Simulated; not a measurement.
# HfTi3N4: properties of a relaxed candidate, part 2 of 3

The task, for HfTi3N4: see whether it has a gap, which orbitals make up the states near it and how charge is shared, tighten the relaxation and compute its phonons.

DFT PBE, scalar-relativistic, plane waves, PAW. The steps go on from the part before.

### 3 Relaxing to 0.001 eV/Å, on the response runs' mesh and smearing

input.yaml

```yaml
crystal:
  lattice:
    - [3.0737788757, 0.0, 0.0]
    - [0.0, 3.0737788757, 0.0]
    - [0.0, 0.0, 8.6756706381]
  atoms:
    - { symbol: Hf, position: [0.0, 0.0, 0.5] }
    - { symbol: Ti, position: [0.0, 0.0, 0.0] }
    - { symbol: Ti, position: [0.5, 0.5, 0.2362630946] }
    - { symbol: Ti, position: [0.5, 0.5, 0.7637369054] }
    - { symbol: "N", position: [0.0, 0.0, 0.2442068112] }
    - { symbol: "N", position: [0.5, 0.5, 0.5] }
    - { symbol: "N", position: [0.0, 0.0, 0.7557931888] }
    - { symbol: "N", position: [0.5, 0.5, 0.0] }
basis:
  ecutwfc: 420
kpoints:
  mp_grid: { grid: [12, 12, 6] }
hamiltonian:
  xc: pbe
scf:
  occupations: { method: fermi_dirac, width: 0.15 }
output:
  forces: true
  stress: true
  eigenvalues: true
  write_density: true
  write_potential: true
  elf: true
  volumetric_format: npy
relax:
  adjacent_minimum: "off"
  f_tol: 0.001
  max_steps: 60
  cell: { stress_tol: 0.01 }
```

Started as:

```console
$ dft run input.yaml --threads 1 --pin off --max-ram 2560MiB --backend cpu --events-out ev --progress --plain --runs-dir out
```

The log of the run:

```text
Warning: RAYON_NUM_THREADS=1 ignored (pool sized by the plan → 1); use --threads N
band count auto-derived: 51 (N_el = 82.0; filled up to band 41; 50 by the electrons, moments and atoms)
[... 10 set-up lines as earlier in the session ...]
Crystal: 8 atoms, lattice volume = 81.969 Å³
Basis set: ecut = 420 eV, 1629 PW (Γ), exchange–correlation on 48×48×120 points (8 copies of the dense FFT grid, shifted against one another)
Bands: 51, of which v1, the nominal top of the filled ones, is band 41 counted from 1 (40 counted from 0)
[... 2 set-up lines as earlier in the session ...]
k-points: 112 of 864
[... 10 set-up lines as earlier in the session ...]
SCF iter   1: F=—  HF=-24769.945382 eV  |F-HF|=—  |Δ(HF+E_count)|=         —  Δρ=4.13e-3  dr2=3.92e-2  ethr=1.77e-3  ⟨swp⟩=4.7  Hψ=18139  notcnv=0
preconditioner: auto → Kerker (q_TF=auto, 2.728 Å⁻¹)  [metal: Δε(μ)=0.017 eV  Ē_g=18.218 eV  σ=0.150 eV  W_gap=0.03  n_scr=26 (ndim 8)  ℏωp=35.3 eV  f_vac=0.000  D(μ)=3.32/eV (n_scr^D=26)]
SCF iter   2: F=—  HF=-24769.943781 eV  |F-HF|=—  |Δ(HF+E_count)|=   1.60e-3  Δρ=2.18e-3  dr2=1.41e-2  ethr=4.79e-5  ⟨swp⟩=1.1  Hψ=6632  notcnv=0
SCF iter   3: F=—  HF=-24769.942893 eV  |F-HF|=—  |Δ(HF+E_count)|=   8.87e-4  Δρ=3.50e-4  dr2=6.39e-4  ethr=1.72e-5  ⟨swp⟩=1.5  Hψ=5819  notcnv=0
SCF iter   4: F=—  HF=-24769.942829 eV  |F-HF|=—  |Δ(HF+E_count)|=   6.40e-5  Δρ=1.54e-4  dr2=8.25e-5  ethr=7.80e-7  ⟨swp⟩=2.1  Hψ=6764  notcnv=0
SCF iter   5: F=—  HF=-24769.942985 eV  |F-HF|=—  |Δ(HF+E_count)|=   1.56e-4  Δρ=7.10e-5  dr2=8.14e-6  ethr=1.01e-7  ⟨swp⟩=2.0  Hψ=8090  notcnv=0
SCF iter   6: F=—  HF=-24769.942981 eV  |F-HF|=—  |Δ(HF+E_count)|=   4.52e-6  Δρ=3.80e-5  dr2=3.04e-6  ethr=9.93e-9  ⟨swp⟩=2.3  Hψ=10434  notcnv=0
SCF iter   7: F=—  HF=-24769.942980 eV  |F-HF|=—  |Δ(HF+E_count)|=   7.79e-7  Δρ=1.60e-5  dr2=4.81e-7  ethr=3.70e-9  ⟨swp⟩=2.0  Hψ=8037  notcnv=0
SCF iter   8: F=-24769.942980 eV  HF=-24769.942980 eV  |F-HF|=8.72e-9  |Δ(HF+E_count)|=   3.66e-8  Δρ=4.07e-6  dr2=1.96e-8  ethr=1.22e-10  ⟨swp⟩=8.7  Hψ=34584  notcnv=0
the search or the solves at the SCF's close seem to have found levels that the self-consistency loop had missed (the run counts 1). By its estimate they hold 1.61e-11 electrons. The energies and the density leave them out; if the run goes on with those levels, later outputs use occupations computed again with them
SCF 1 converged in 8 iterations: F = -24769.942980 eV  dr2 = 1.96e-8
relax step   1: F+E_penalty+E_count = -24769.94297984 eV  Δ(F+E_penalty+E_count) = +0.000e0 eV  max|allowed force component| = 1.324e-3 eV/Å  Δτ_max = 0.0000 Å  P = +0.342 GPa  Ω = 81.969 Å³  (8 SCF iters, dr2 threshold 1.00e-7 eV, accepted)
Crystal: 8 atoms, lattice volume = 82.074 Å³
Initial density: handed on by an earlier stage of this run
Initial wavefunctions: those handed on with the density
iter 1 solved again at ethr=2.79e-7 eV; its pass at ethr=3.10e-3 eV (dr2=2.29e-4 eV) is discarded
SCF iter   1: F=—  HF=-24769.942637 eV  |F-HF|=—  |Δ(HF+E_count)|=         —  Δρ=3.12e-4  dr2=2.25e-4  ethr=2.79e-7  ⟨swp⟩=2.3  Hψ=23926  notcnv=0
preconditioner: auto → Kerker (q_TF=auto, 2.728 Å⁻¹)  [metal: Δε(μ)=0.015 eV  Ē_g=18.224 eV  σ=0.150 eV  W_gap=0.02  n_scr=26 (ndim 8)  ℏωp=35.3 eV  f_vac=0.000  D(μ)=3.32/eV (n_scr^D=26)]
SCF iter   2: F=—  HF=-24769.942786 eV  |F-HF|=—  |Δ(HF+E_count)|=   1.49e-4  Δρ=1.28e-4  dr2=7.68e-5  ethr=2.74e-7  ⟨swp⟩=1.7  Hψ=5855  notcnv=0
SCF iter   3: F=—  HF=-24769.942779 eV  |F-HF|=—  |Δ(HF+E_count)|=   7.06e-6  Δρ=3.84e-5  dr2=1.11e-5  ethr=9.37e-8  ⟨swp⟩=1.6  Hψ=5820  notcnv=0
SCF iter   4: F=—  HF=-24769.942778 eV  |F-HF|=—  |Δ(HF+E_count)|=   8.96e-7  Δρ=1.92e-5  dr2=7.12e-7  ethr=1.35e-8  ⟨swp⟩=2.0  Hψ=7788  notcnv=0
iter 5 did not close the SCF: its close was put off for the readings that it lacked (scf_convergence_deferred on its scf_iter line)
SCF iter   5: F=-24769.942778 eV  HF=-24769.942778 eV  |F-HF|=1.84e-7  |Δ(HF+E_count)|=   2.87e-7  Δρ=1.03e-5  dr2=2.07e-7  ethr=8.68e-10  ⟨swp⟩=2.0  Hψ=8567  notcnv=0
SCF iter   6: F=-24769.942778 eV  HF=-24769.942778 eV  |F-HF|=1.65e-8  |Δ(HF+E_count)|=   3.97e-8  Δρ=4.21e-6  dr2=1.91e-8  ethr=2.53e-10  ⟨swp⟩=6.1  Hψ=36940  notcnv=0
SCF 2 converged in 6 iterations: F = -24769.942778 eV  dr2 = 1.91e-8
relax step   2: F+E_penalty+E_count = -24769.94277772 eV  Δ(F+E_penalty+E_count) = +2.021e-4 eV  max|allowed force component| = 3.757e-3 eV/Å  Δτ_max = 0.0002 Å  P = -0.002 GPa  Ω = 82.074 Å³  energy of the carried Pulay correction = -3.312e-4 eV  (6 SCF iters, dr2 threshold 4.47e-7 eV, accepted)
Crystal: 8 atoms, lattice volume = 82.075 Å³
iter 1 solved again at ethr=3.82e-9 eV; its pass at ethr=3.10e-3 eV (dr2=3.13e-6 eV) is discarded
SCF iter   1: F=—  HF=-24769.942612 eV  |F-HF|=—  |Δ(HF+E_count)|=         —  Δρ=4.44e-5  dr2=3.32e-6  ethr=3.82e-9  ⟨swp⟩=2.1  Hψ=24581  notcnv=0
preconditioner: auto → Kerker (q_TF=auto, 2.728 Å⁻¹)  [metal: Δε(μ)=0.015 eV  Ē_g=18.226 eV  σ=0.150 eV  W_gap=0.02  n_scr=26 (ndim 8)  ℏωp=35.3 eV  f_vac=0.000  D(μ)=3.32/eV (n_scr^D=26)]
SCF iter   2: F=—  HF=-24769.942777 eV  |F-HF|=—  |Δ(HF+E_count)|=   1.66e-4  Δρ=2.47e-5  dr2=1.41e-6  ethr=3.82e-9  ⟨swp⟩=2.1  Hψ=10339  notcnv=0
SCF iter   3: F=—  HF=-24769.942777 eV  |F-HF|=—  |Δ(HF+E_count)|=   1.73e-7  Δρ=7.85e-6  dr2=1.63e-7  ethr=1.71e-9  ⟨swp⟩=1.3  Hψ=5823  notcnv=0
SCF iter   4: F=—  HF=-24769.942777 eV  |F-HF|=—  |Δ(HF+E_count)|=   1.84e-8  Δρ=4.86e-6  dr2=2.90e-8  ethr=1.99e-10  ⟨swp⟩=2.0  Hψ=8190  notcnv=0
SCF iter   5: F=—  HF=-24769.942777 eV  |F-HF|=—  |Δ(HF+E_count)|=   6.21e-9  Δρ=3.23e-6  dr2=1.49e-8  ethr=3.53e-11  ⟨swp⟩=2.0  Hψ=7946  notcnv=0
SCF iter   6: F=-24769.942777 eV  HF=-24769.942777 eV  |F-HF|=9.42e-10  |Δ(HF+E_count)|=  8.80e-10  Δρ=5.68e-7  dr2=9.46e-10  ethr=1.56e-11  ⟨swp⟩=6.8  Hψ=28510  notcnv=0
SCF 3 converged in 6 iterations: F = -24769.942777 eV  dr2 = 9.46e-10
relax step   3: F+E_penalty+E_count = -24769.94277711 eV  Δ(F+E_penalty+E_count) = +6.064e-7 eV  max|allowed force component| = 1.255e-3 eV/Å  Δτ_max = 0.0002 Å  P = -0.006 GPa  Ω = 82.075 Å³  energy of the carried Pulay correction = -3.360e-4 eV  (6 SCF iters, dr2 threshold 1.28e-8 eV, accepted)
Crystal: 8 atoms, lattice volume = 82.068 Å³
iter 1 solved again at ethr=1.06e-8 eV; its pass at ethr=3.10e-3 eV (dr2=8.70e-6 eV) is discarded
SCF iter   1: F=—  HF=-24769.942637 eV  |F-HF|=—  |Δ(HF+E_count)|=         —  Δρ=5.66e-5  dr2=8.69e-6  ethr=1.06e-8  ⟨swp⟩=2.2  Hψ=22614  notcnv=0
preconditioner: auto → Kerker (q_TF=auto, 2.728 Å⁻¹)  [metal: Δε(μ)=0.015 eV  Ē_g=18.227 eV  σ=0.150 eV  W_gap=0.02  n_scr=26 (ndim 8)  ℏωp=35.3 eV  f_vac=0.000  D(μ)=3.32/eV (n_scr^D=26)]
SCF iter   2: F=—  HF=-24769.942800 eV  |F-HF|=—  |Δ(HF+E_count)|=   1.63e-4  Δρ=3.21e-5  dr2=3.53e-6  ethr=1.06e-8  ⟨swp⟩=2.0  Hψ=9646  notcnv=0
SCF iter   3: F=—  HF=-24769.942800 eV  |F-HF|=—  |Δ(HF+E_count)|=   1.76e-7  Δρ=9.94e-6  dr2=2.59e-7  ethr=4.31e-9  ⟨swp⟩=1.7  Hψ=5941  notcnv=0
SCF iter   4: F=—  HF=-24769.942800 eV  |F-HF|=—  |Δ(HF+E_count)|=   1.87e-8  Δρ=5.09e-6  dr2=5.74e-8  ethr=3.15e-10  ⟨swp⟩=2.0  Hψ=7798  notcnv=0
SCF iter   5: F=—  HF=-24769.942800 eV  |F-HF|=—  |Δ(HF+E_count)|=   3.76e-9  Δρ=2.59e-6  dr2=1.61e-8  ethr=7.00e-11  ⟨swp⟩=2.0  Hψ=7786  notcnv=0
SCF iter   6: F=-24769.942800 eV  HF=-24769.942800 eV  |F-HF|=1.08e-9  |Δ(HF+E_count)|=   5.03e-9  Δρ=1.03e-6  dr2=1.50e-9  ethr=2.60e-12  ⟨swp⟩=5.1  Hψ=32419  notcnv=0
SCF 4 converged in 6 iterations: F = -24769.942800 eV  dr2 = 1.50e-9
relax step   4: F+E_penalty+E_count = -24769.94280017 eV  Δ(F+E_penalty+E_count) = -2.305e-5 eV  max|allowed force component| = 2.784e-3 eV/Å  Δτ_max = 0.0002 Å  P = +0.018 GPa  Ω = 82.068 Å³  energy of the carried Pulay correction = -3.118e-4 eV  (6 SCF iters, dr2 threshold 2.13e-9 eV, rejected (line search))
iter 1 solved again at ethr=2.18e-8 eV; its pass at ethr=3.10e-3 eV (dr2=1.78e-5 eV) is discarded
SCF iter   1: F=—  HF=-24769.942615 eV  |F-HF|=—  |Δ(HF+E_count)|=         —  Δρ=6.79e-5  dr2=1.76e-5  ethr=2.18e-8  ⟨swp⟩=1.1  Hψ=19828  notcnv=0
SCF iter   2: F=—  HF=-24769.942787 eV  |F-HF|=—  |Δ(HF+E_count)|=   1.72e-4  Δρ=3.64e-5  dr2=7.76e-6  ethr=2.14e-8  ⟨swp⟩=2.1  Hψ=9108  notcnv=0
SCF iter   3: F=—  HF=-24769.942779 eV  |F-HF|=—  |Δ(HF+E_count)|=   7.76e-6  Δρ=1.21e-5  dr2=5.41e-7  ethr=9.47e-9  ⟨swp⟩=1.3  Hψ=5771  notcnv=0
SCF iter   4: F=—  HF=-24769.942782 eV  |F-HF|=—  |Δ(HF+E_count)|=   2.47e-6  Δρ=7.56e-6  dr2=1.25e-7  ethr=6.60e-10  ⟨swp⟩=2.0  Hψ=9986  notcnv=0
SCF iter   5: F=—  HF=-24769.942782 eV  |F-HF|=—  |Δ(HF+E_count)|=   3.67e-8  Δρ=4.10e-6  dr2=3.31e-8  ethr=1.52e-10  ⟨swp⟩=2.0  Hψ=7970  notcnv=0
SCF iter   6: F=—  HF=-24769.942782 eV  |F-HF|=—  |Δ(HF+E_count)|=   4.55e-9  Δρ=1.08e-6  dr2=1.05e-9  ethr=4.04e-11  ⟨swp⟩=2.0  Hψ=6962  notcnv=0
SCF iter   7: F=—  HF=-24769.942782 eV  |F-HF|=—  |Δ(HF+E_count)|=  1.24e-10  Δρ=2.88e-7  dr2=6.93e-11  ethr=1.28e-12  ⟨swp⟩=2.0  Hψ=8704  notcnv=0
SCF iter   8: F=—  HF=-24769.942782 eV  |F-HF|=—  |Δ(HF+E_count)|=  3.64e-12  Δρ=7.79e-8  dr2=4.32e-12  ethr=1.00e-12  ⟨swp⟩=1.0  Hψ=5712  notcnv=0
SCF iter   9: F=-24769.942782 eV  HF=-24769.942782 eV  |F-HF|=0.00e0  |Δ(HF+E_count)|=  3.64e-12  Δρ=1.92e-8  dr2=3.49e-13  ethr=1.00e-12  ⟨swp⟩=5.0  Hψ=22197  notcnv=0
SCF 5 converged in 9 iterations: F = -24769.942782 eV  dr2 = 3.49e-13
relax step   5: F+E_penalty+E_count = -24769.94278186 eV  Δ(F+E_penalty+E_count) = -4.745e-6 eV  max|allowed force component| = 1.164e-4 eV/Å  Δτ_max = 0.0001 Å  P = +0.000 GPa  Ω = 82.074 Å³  energy of the carried Pulay correction = -3.318e-4 eV  (9 SCF iters, accepted)
Initial wavefunctions: pseudopotential atomic-orbital guess (no wavefunctions were taken with the density)
iter 1 solved again at ethr=6.22e-8 eV; its pass at ethr=3.10e-3 eV (dr2=5.10e-5 eV) is discarded
SCF iter   1: F=—  HF=-24769.942973 eV  |F-HF|=—  |Δ(HF+E_count)|=         —  Δρ=2.70e-5  dr2=6.59e-8  ethr=6.22e-8  ⟨swp⟩=3.2  Hψ=32730  notcnv=0
preconditioner: auto → Kerker (q_TF=auto, 2.728 Å⁻¹)  [metal: Δε(μ)=0.014 eV  Ē_g=18.227 eV  σ=0.150 eV  W_gap=0.02  n_scr=26 (ndim 8)  ℏωp=35.3 eV  f_vac=0.000  D(μ)=3.32/eV (n_scr^D=26)]
SCF iter   2: F=—  HF=-24769.943139 eV  |F-HF|=—  |Δ(HF+E_count)|=   1.66e-4  Δρ=1.40e-5  dr2=2.11e-8  ethr=8.04e-11  ⟨swp⟩=3.1  Hψ=12513  notcnv=0
SCF iter   3: F=—  HF=-24769.943140 eV  |F-HF|=—  |Δ(HF+E_count)|=   2.42e-7  Δρ=8.73e-6  dr2=6.65e-9  ethr=2.58e-11  ⟨swp⟩=2.3  Hψ=7213  notcnv=0
SCF iter   4: F=—  HF=-24769.943140 eV  |F-HF|=—  |Δ(HF+E_count)|=   1.60e-7  Δρ=9.41e-7  dr2=2.81e-10  ethr=8.11e-12  ⟨swp⟩=2.0  Hψ=8515  notcnv=0
SCF iter   5: F=—  HF=-24769.943140 eV  |F-HF|=—  |Δ(HF+E_count)|=  2.66e-10  Δρ=5.26e-7  dr2=4.73e-11  ethr=1.00e-12  ⟨swp⟩=2.1  Hψ=9747  notcnv=0
SCF iter   6: F=—  HF=-24769.943140 eV  |F-HF|=—  |Δ(HF+E_count)|=  3.38e-10  Δρ=1.16e-7  dr2=7.93e-12  ethr=1.00e-12  ⟨swp⟩=1.0  Hψ=5719  notcnv=0
SCF iter   7: F=-24769.943140 eV  HF=-24769.943140 eV  |F-HF|=7.28e-12  |Δ(HF+E_count)|=  7.28e-12  Δρ=5.71e-8  dr2=2.25e-12  ethr=1.00e-12  ⟨swp⟩=5.2  Hψ=21420  notcnv=0
SCF 6 converged in 7 iterations: F = -24769.943140 eV  dr2 = 2.25e-12
relax step   6: F+E_penalty+E_count = -24769.94313989 eV  Δ(F+E_penalty+E_count) = -3.580e-4 eV  max|allowed force component| = 1.111e-4 eV/Å  Δτ_max = 0.0000 Å  P = +0.006 GPa  Ω = 82.074 Å³  stress off target by 8.60e-3 GPa  SCF on the basis re-selected at this cell (its energy is not comparable with the rows above)  (7 SCF iters)
basis re-selected at this cell: Δ(F+E_penalty+E_count) = -3.580e-4 eV, ΔP = +0.006 GPa vs the last step (what re-selecting the basis moved, of the pressure what is left beyond the Pulay correction that the steps carried, after the strain that the cell walked since its last selection, with what the two solves' SCF thresholds leave and, on support functions, any second-order correction that the steps lacked; it is no measure of the basis error at this ecutwfc). This SCF's stress stands 8.60e-3 GPa from its target on what of the cell is left free (relax.cell.stress_tol is 1.00e-2 GPa) and its largest allowed force component is 1.11e-4 eV/Å (relax.f_tol is 1.00e-3 eV/Å): within both
SCF converged after 7 iterations
Free energy (F): -24769.943140 eV
Harris-Foulkes:  -24769.943140 eV  (|F-HF|=7.28e-12)
Internal energy: -24769.694937 eV  (E = F + TS)
E sigma→0 (E₀):  -24769.819039 eV
Entropy (-TS):   -0.248203 eV (-31.025 meV/atom)
Fermi energy:    18.567494 eV
--- Per-component energies (eV) ---
  E_band       = -174.037100
  E_kinetic    = 1773.855528
  E_local      = -8521.190761  (includes V_loc(G=0)·N_el)
  E_nonlocal   = -1042.381402
  E_hartree    = 3864.134239
  E_xc         = -840.402753
  E_vxc        = -948.201238  (∫ρ·V_xc dr)
  E_paw        = -10578.141616  (= ΣΔE_a)
  E_vpaw       = 835.611552  (= ΣTr[D̂ρ^β])
  E_aug_tail   = 0.000689  (compensation charges beyond the density's cutoff)
  E_ewald      = -9425.568861
  E_smearing   = -0.248203  (= −TS)
  E_closure    = -0.000000  (closes the sum)
  Σ components = -24769.943140   (vs F -24769.943140, Δ=0.00e0)
--- Forces (eV/Å), atoms counted from 1 ---
  atom   1  Hf     0.00000000    -0.00000000     0.00000000
  atom   2  Ti     0.00000000     0.00000000     0.00000000
  atom   3  Ti    -0.00000000     0.00000000     0.00011105
  atom   4  Ti     0.00000000    -0.00000000    -0.00011105
  atom   5  N     -0.00000000     0.00000000     0.00003806
  atom   6  N     -0.00000000    -0.00000000     0.00000000
  atom   7  N      0.00000000    -0.00000000    -0.00003806
  atom   8  N     -0.00000000    -0.00000000     0.00000000
  max |Σ_I F_I| component: 8.67e-19 eV/Å
--- Stress (GPa, compression-positive) ---
        0.008604       0.000000       0.000000
        0.000000       0.008604      -0.000000
        0.000000      -0.000000       0.000429
  P = ⅓ Tr σ = 0.0059 GPa (0.059 kbar)
--- Band table (eV; the first three rows and the last of 112) ---
  k-point 0: bands = ["-43.7973", "-39.2780", "-39.2551", "-39.1599", "-15.7070", "-15.5890", "-15.4931", "-15.4931", "-15.4319", "-15.4319", "-15.3367", "-15.3249", "-15.3249", "-12.7054", "-12.3498", "-12.3498", "1.4591", "2.3280", "2.8398", "2.8983", "6.2926", "6.2926", "6.3153", "6.3267", "6.3680", "6.3751", "6.3751", "12.3015", "12.5567", "12.9961", "15.1193", "15.1193", "15.2285", "15.2285", "15.3969", "15.3969", "15.4340", "16.2889", "16.3151", "16.3151", "16.4630", "16.6998", "18.0219", "18.0219", "18.0990", "19.0874", "19.2529", "19.5362", "19.9791", "20.2587", "20.2587"]
  k-point 1: bands = ["-43.7973", "-39.2780", "-39.2551", "-39.1599", "-15.7061", "-15.5908", "-15.4929", "-15.4929", "-15.4322", "-15.4322", "-15.3357", "-15.3248", "-15.3248", "-12.7056", "-12.3498", "-12.3498", "1.4966", "2.2693", "2.7847", "2.9684", "6.2926", "6.2926", "6.3152", "6.3267", "6.3680", "6.3751", "6.3751", "12.2229", "12.8168", "12.9555", "15.1089", "15.1089", "15.2627", "15.2627", "15.4127", "15.4127", "15.4668", "15.9291", "16.2115", "16.2115", "16.2492", "16.9341", "18.0432", "18.1657", "18.1657", "19.0922", "19.5203", "19.5236", "19.9877", "20.1086", "20.1086"]
  k-point 2: bands = ["-43.7973", "-39.2781", "-39.2549", "-39.1600", "-15.7042", "-15.5946", "-15.4925", "-15.4925", "-15.4329", "-15.4329", "-15.3336", "-15.3245", "-15.3245", "-12.7059", "-12.3498", "-12.3498", "1.5931", "2.1293", "2.7523", "3.0319", "6.2926", "6.2926", "6.3149", "6.3267", "6.3680", "6.3751", "6.3751", "12.2613", "12.6907", "13.4574", "15.1016", "15.1016", "15.1674", "15.2920", "15.2920", "15.5021", "15.5021", "15.5603", "15.9911", "15.9911", "15.9915", "17.2450", "17.8913", "18.4811", "18.4811", "19.1024", "19.4987", "19.7962", "19.7962", "19.9814", "20.0040"]
  k-point 111: bands = ["-43.7292", "-39.2086", "-39.2083", "-39.1358", "-15.7450", "-15.7450", "-15.6445", "-15.6445", "-15.5331", "-15.5218", "-15.4900", "-15.4900", "-15.4156", "-12.9177", "-12.9177", "-12.5775", "2.4802", "3.1493", "3.2098", "3.2999", "6.3107", "6.3107", "6.3125", "6.3713", "6.3713", "6.3797", "6.3799", "12.7071", "12.7071", "13.1392", "13.1392", "13.6059", "13.6059", "13.9787", "14.0045", "14.0674", "14.3129", "14.4148", "14.4148", "17.1143", "17.1143", "17.8475", "17.8475", "20.6251", "20.7039", "20.7061", "20.7379", "20.7710", "20.7710", "20.7966", "21.2184"]
--- Relaxed structure (5 steps of the walk, 4 accepted, 1 SCFs on fresh bases) ---
  F+E_penalty+E_count = -24769.94313989 eV   max|allowed force component| = 1.111e-4 eV/Å   (the final SCF, on the basis selected at the relaxed cell)
  cell:  # Å, volume = 82.0740 Å³
    - [3.0756288803591625, -3.4069860038467865e-35, 4.088383203985281e-33]
    - [1.0220958011540359e-34, 3.0756288803591625, 5.142419499556243e-34]
    - [1.1539367439535826e-32, 1.4514361528668173e-33, 8.676360989164762]
  atoms:
    - { symbol: Hf, position: [-8.861586378808603e-35, -7.006052607528564e-36, 0.5000000000000001] }
    - { symbol: Ti, position: [-3.905339556015426e-35, -9.331205437974772e-36, -1.4877153029930352e-36] }
    - { symbol: Ti, position: [0.5, 0.5, 0.23623758993371335] }
    - { symbol: Ti, position: [0.5, 0.5, 0.7637624100662868] }
    - { symbol: N, position: [-2.0022316007769707e-34, -6.424764399917049e-37, 0.24421660629765282] }
    - { symbol: N, position: [0.5, 0.5, 0.5000000000000001] }
    - { symbol: N, position: [2.697024346890839e-34, -6.424764399916835e-37, 0.7557833937023473] }
    - { symbol: N, position: [0.5, 0.5, 7.0185476042846315e-37] }
```

Wall time 6.2 min (1 thread of Intel Xeon at 2.50GHz (Skylake/Cascade Lake), shared host); peak memory 0.67 GiB.

The steps of the relaxation:

| step | energy from step 1 (eV/cell) | largest force component (eV/Å) | pressure (GPa) | volume (Å³) |
| --- | --- | --- | --- | --- |
| 1 | 0.0000 | 0.0013 | 0.34 | 81.97 |
| 2 | 0.0002 | 0.0038 | 0.00 | 82.07 |
| 3 | 0.0002 | 0.0013 | -0.01 | 82.08 |
| 4 | 0.0002 | 0.0028 | 0.02 | 82.07 |
| 5 | 0.0002 | 0.0001 | 0.00 | 82.07 |
| 6 | -0.0002 | 0.0001 | 0.01 | 82.07 |

Step 1 is the start. Step 6 repeats the geometry before it on a plane-wave basis chosen anew for that cell, so its energy need not be comparable with the rows above. Step 4 was tried and not accepted.

|  | before | after | change |
| --- | --- | --- | --- |
| a (Å) | 3.074 | 3.076 | +0.1 % |
| b (Å) | 3.074 | 3.076 | +0.1 % |
| c (Å) | 8.676 | 8.676 | 0.0 % |
| volume (Å³/atom) | 10.25 | 10.26 | +0.1 % |
| shortest distance (Å) | 2.050 | 2.050 | 0.0 % |
| space group (0.01 Å) | P4/mmm | P4/mmm | same |

The run keeps the 16 symmetry operations of the start, so it could not have lowered the symmetry.

Density in a lattice plane of the grid's cell (edges 3.08 and 8.68 Å, at 1.000 of the third edge), which holds Hf and Ti and N.

Values in e/Å³, 12 rows by 6 columns:
```
 1.99  0.74  0.18  0.13  0.18  0.74
 1.38  0.72  0.24  0.14  0.24  0.72
 3.53  2.14  0.40  0.18  0.40  2.14
 1.01  0.57  0.21  0.13  0.21  0.57
 4.35  1.58  0.23  0.15  0.23  1.58
35.47 11.93  0.70  0.22  0.70 11.93
 4.35  1.58  0.23  0.15  0.23  1.58
 1.01  0.57  0.21  0.13  0.21  0.57
 3.53  2.14  0.40  0.18  0.40  2.14
 1.38  0.72  0.24  0.14  0.24  0.72
 1.99  0.74  0.18  0.13  0.18  0.74
10.14  5.13  0.34  0.17  0.34  5.13
```
Columns run along the first of these edges and rows up along the second, over one cell in 6 and 12 even steps from the bottom left corner. Atoms in the plane (fractional): Hf at (1.00, 0.50), Ti at (1.00, 1.00), N at (1.00, 0.24), N at (0.00, 0.76).

ELF in the same plane.

Values, 12 rows by 6 columns:
```
0.42 0.25 0.09 0.15 0.09 0.25
0.79 0.73 0.37 0.15 0.37 0.73
0.01 0.73 0.57 0.16 0.57 0.73
0.71 0.63 0.33 0.15 0.33 0.63
0.64 0.40 0.10 0.16 0.10 0.40
0.74 0.83 0.24 0.17 0.24 0.83
0.64 0.40 0.10 0.16 0.10 0.40
0.71 0.63 0.33 0.15 0.33 0.63
0.01 0.73 0.57 0.16 0.57 0.73
0.79 0.73 0.37 0.15 0.37 0.73
0.42 0.25 0.09 0.15 0.09 0.25
0.00 0.60 0.13 0.15 0.13 0.60
```
Columns run along the first of these edges and rows up along the second, over one cell in 6 and 12 even steps from the bottom left corner. Atoms in the plane (fractional): Hf at (1.00, 0.50), Ti at (1.00, 1.00), N at (1.00, 0.24), N at (0.00, 0.76).

Both are smooth fields of the valence electrons: close to the nuclei they are not physical.

The highest ELF values outside the cores: 0.82 in the shell around N, 0.7 Å from N.

(Part 2 of 3 ends here.)
